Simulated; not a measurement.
# GeH₂+ (quartet): inputs that go wrong

2 inputs are run for GeH₂+ (quartet) as typed; the log has to tell whether the result can be used and what must change.

The runs use an electronic-structure code, Gaussian basis; the settings change from run to run.

16 further runs of the same task are left out: 4 for a known fault of the program, 3 that didn't finish, 9 set aside as unsound or not needed.

## (1) What is computed

The geometry is a PBE0/def2-TZVP stationary point (not a proven minimum) of the parent state, kept for this charge and spin. No spin-orbit coupling is included. The filled d shell of Ge may be among the frozen orbitals whatever the setting's name suggests; the logs give the count.

3 atoms, charge 1, spin multiplicity 4.

Atoms are counted from 1 here; the program's logs count them from 0.

Bond lengths: Ge1–H2 1.552 Å, Ge1–H3 1.552 Å. Angles: H2–Ge1–H3 120.9°.

Geometry (Å):

```xyz
3
GeH2
Ge    0.00000   -0.02066    0.00000
H     0.00000    0.74446   -1.34986
H     0.00000    0.74446    1.34986
```

## (2) Input 1

in.yaml

```yaml
crystal:
  periodic: [false, false, false]
  atoms:
    - {symbol: Ge, position_ang: [0.000000, -0.020660, 0.000000]}
    - {symbol: H, position_ang: [0.000000, 0.744460, -1.349862]}
    - {symbol: H, position_ang: [0.000000, 0.744460, 1.349862]}
basis:
  gaussian: {orbitals: "6-31G*"}
total_charge: 1
magnetization: {spin_polarized: false, initial_magnetization: 3}
correlation: {method: ccsd_t, frozen_orbitals: {Ge: 20}}
```

Started as:

```bash
> dft run in.yaml --threads 1 --pin off --events-out ev --progress --plain --max-ram 2393MiB
```

Standard output:

```text
Functional definition: HF
  name "HF"
  cite "Fock, Z. Phys. 61, 126 (1930) doi:10.1007/BF01340294"
  parent pbe
  exchange = exact_x
  correlation = 0
Error: "frozen_orbitals" has no count for H
```

Wall time 0.03 s (1 thread of Arm Neoverse V2, shared host).

Diagnosis: The run was refused. The frozen-orbital counts are incomplete or too large. Cure: leave frozen_orbitals out, or give each element a count that its core has.

## (3) Input 2

in.yaml

```yaml
crystal:
  periodic: [false, false, false]
  atoms:
    - {symbol: Ge, position_ang: [0.000000, -0.020660, 0.000000]}
    - {symbol: H, position_ang: [0.000000, 0.744460, -1.349862]}
    - {symbol: H, position_ang: [0.000000, 0.744460, 1.349862]}
basis:
  gaussian: {orbitals: cc-pVDZ}
total_charge: 1
magnetization: {spin_polarized: false, initial_magnetization: 7}
correlation: {method: bccd, electrons: all}
scf: {lower_state_search: off}
output: {forces: true}
```

Same command.

Standard output (excerpt; [...] marks lines left out):

```text
Functional definition: HF
  name "HF"
  cite "Fock, Z. Phys. 61, 126 (1930) doi:10.1007/BF01340294"
  parent pbe
[...]
413 factors; integrals over basis functions are off by at most 1.2e-3 eV
[...]
mean field -56445.07676714 eV, -2074.3183113450 hartree, gradient 1.7e-6 eV, S^2 15.750000; 1 other end points of the search recorded, 0 dependent functions left out
reference -56445.07676714 eV, -2074.3183113450 hartree; 20, 13 occupied and 17, 24 virtual orbitals, 413 factors
second order -0.76575454 eV of doubles, -0.01604003 eV of singles
cycle   1  -0.90871871 eV  change   -1.3e-1 eV  update   2.7e-2
[...]
cycle  24  -0.96226783 eV  change  -5.2e-11 eV  update   3.2e-9
[...]
Total energy: -56446.03903497 eV, -2074.3536740356 hartree
Atom 0 at     0.000000    -0.020660     0.000000 Å, force     0.000000   -10.820063     0.000000 eV/Å
Atom 1 at     0.000000     0.744460    -1.349862 Å, force     0.000000     5.410031    -9.741441 eV/Å
Atom 2 at     0.000000     0.744460     1.349862 Å, force     0.000000     5.410031     9.741441 eV/Å
Dipole moment:    -0.000000     0.216378    -0.000000 e Å
Checks for a lower state left out: starts, cluster_reference, orbital_swaps, neighbouring_geometries, increment
```

Run time: 20 s. Hardware: 1 thread of Arm Neoverse V2, shared host.

**Diagnosis.** The run converged, which proves nothing about the input. Far too many unpaired electrons are asked for. Its energy belongs to the state of multiplicity 8, not to the quartet that was meant. Cure: set initial_magnetization to that of the wanted state.

## (4) How the runs ended

| input | level | ended | cause | time |
| --- | --- | --- | --- | --- |
| 1 | CCSD(T) on ROHF/6-31G* | refused | the frozen-orbital counts are incomplete or too large | 0.03 s |
| 2 | BCCD on ROHF/cc-pVDZ | converged | far too many unpaired electrons are asked for | 20 s |

1 refused, 1 converged. The input that converges on a wrong geometry or spin is the dangerous one: no error points at it, so geometry and ⟨S²⟩ have to be checked.
